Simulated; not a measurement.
# CaZn3Se4 from CaSe and ZnSe: a reaction energy

Program: the program's Python interface.

`cazn3se4.py`:
```python
from collections import Counter

import dft as az
import numpy as np
from pymatgen.analysis.reaction_calculator import ComputedReaction
from pymatgen.entries.computed_entries import ComputedEntry

PHASES = {
    "CaZn3Se4 P-43m": (
        [(5.96286, 0.0, 0.0), (0.0, 5.96286, 0.0), (0.0, 0.0, 5.96286)],
        [
            ("Ca", (0.0, 0.0, 0.0)),
            ("Zn", (0.0, 0.5, 0.5)),
            ("Zn", (0.5, 0.5, 0.0)),
            ("Zn", (0.5, 0.0, 0.5)),
            ("Se", (0.73077, 0.73077, 0.26923)),
            ("Se", (0.73077, 0.26923, 0.73077)),
            ("Se", (0.26923, 0.73077, 0.73077)),
            ("Se", (0.26923, 0.26923, 0.26923)),
        ],
    ),
    "CaSe Fm-3m": (
        [(0.0, 2.956, 2.956), (2.956, 0.0, 2.956), (2.956, 2.956, 0.0)],
        [
            ("Ca", (0.0, 0.0, 0.0)),
            ("Se", (0.5, 0.5, 0.5)),
        ],
    ),
    "ZnSe F-43m": (
        [(0.0, 2.8338, 2.8338), (2.8338, 0.0, 2.8338), (2.8338, 2.8338, 0.0)],
        [
            ("Zn", (0.0, 0.0, 0.0)),
            ("Se", (0.25, 0.25, 0.25)),
        ],
    ),
}


def build(vectors, sites):
    crystal = az.Crystal(lattice=az.Lattice.of(vectors))
    for symbol, position in sites:
        crystal = crystal.atom(symbol, position)
    return crystal

ELEMENTS = {"-"}


def compute(name, crystal):
    calc = crystal.calculation()
    calc = calc.scf(tolerance=1e-07, max_iterations=200, extra_bands=6, lower_state_search="light")
    calc = calc.functional(az.Functional.LDA).basis(420, xc_grid=3)
    calc = calc.eigensolver("auto", full_accuracy=True)
    calc = calc.kpoints(spacing=0.34)
    calc = calc.occupations("fixed").stress()
    if "Zn" in crystal.species() and name not in ELEMENTS:
        calc = calc.hubbard("Zn", "d", u_eff=4.5)
    calc = calc.relax(force_tolerance=0.01, max_steps=40, fix_cell=["shape"])
    return calc.run()


def counts(outcome):
    return Counter(site.symbol for site in outcome.lattice.sites)


def volume_per_atom(outcome):
    return abs(np.linalg.det(outcome.lattice.cell_ang)) / len(outcome.lattice.sites)

phases = {name: build(*cell) for name, cell in PHASES.items()}

done = {}
for name, crystal in phases.items():
    done[name] = compute(name, crystal)
    print(f"{name}: {done[name].report['energy_sigma0_ev']:.4f} eV, {len(done[name].lattice.sites)} atoms")

entry = {name: ComputedEntry(dict(counts(o)), o.report["energy_sigma0_ev"]) for name, o in done.items()}
reaction = ComputedReaction([entry["CaSe Fm-3m"], entry["ZnSe F-43m"]], [entry["CaZn3Se4 P-43m"]])
reaction.normalize_to(entry["CaZn3Se4 P-43m"].composition.reduced_composition)
print(reaction)
print("energy per formula unit of the product:", round(reaction.calculated_reaction_energy, 4), "eV")
for name, o in done.items():
    print(f"  {name:18s} {volume_per_atom(o):7.3f} A^3/atom")
```

```console
$ python cazn3se4.py
DeckWarning: relax.cell: scf.convergence.dr2_threshold = 1e-7 eV (the SCF's general default) is looser than the 8e-10 eV advised for a relaxation that steers and ends on the stress (1e-10 eV for each atom of the cell: 8). What an SCF threshold leaves in a [...]
CaZn3Se4 P-43m: -33051.1846 eV, 8 atoms
DeckWarning: relax.cell: scf.convergence.dr2_threshold = 1e-7 eV (the SCF's general default) is looser than the 2e-10 eV advised for a relaxation that steers and ends on the stress (1e-10 eV for each atom of the cell: 2). What an SCF threshold leaves in a [...]
CaSe Fm-3m: -7160.0906 eV, 2 atoms
ZnSe F-43m: -8630.7997 eV, 2 atoms
CaSe + 3 ZnSe -> CaZn3Se4
energy per formula unit of the product: 1.3051 eV
  CaZn3Se4 P-43m      24.318 A^3/atom
  CaSe Fm-3m          24.286 A^3/atom
  ZnSe F-43m          21.710 A^3/atom
```
(Warnings from the package without file and line, shortened.)

Reading the output:
- The settings weren't tested for convergence.
- U, its shell and the double counting are chosen to explore, and aren't derived for this compound.
- Atoms and volume are relaxed with the cell's shape held, which in cells of lower than cubic symmetry can hide stresses and shift volumes.
- A Hubbard U without spin forces both spins into the same orbitals, which can open a gap or pick a state that a spin-polarised run wouldn't.
- The cells come from databases of deposited and of computed structures, and not all need be stable phases.
- The reactants and the product are the structures named, not necessarily the lowest of each compound, so sign and change of volume hang on that choice. A semilocal functional's error on such energies is often 0.05 to 0.1 eV an atom, and 0.1 to 0.3 eV against gases such as O2 or F2.
- Finished in 4.4 min on 1 thread of Arm Neoverse N1, on a shared host, peak memory 0.7 GiB.
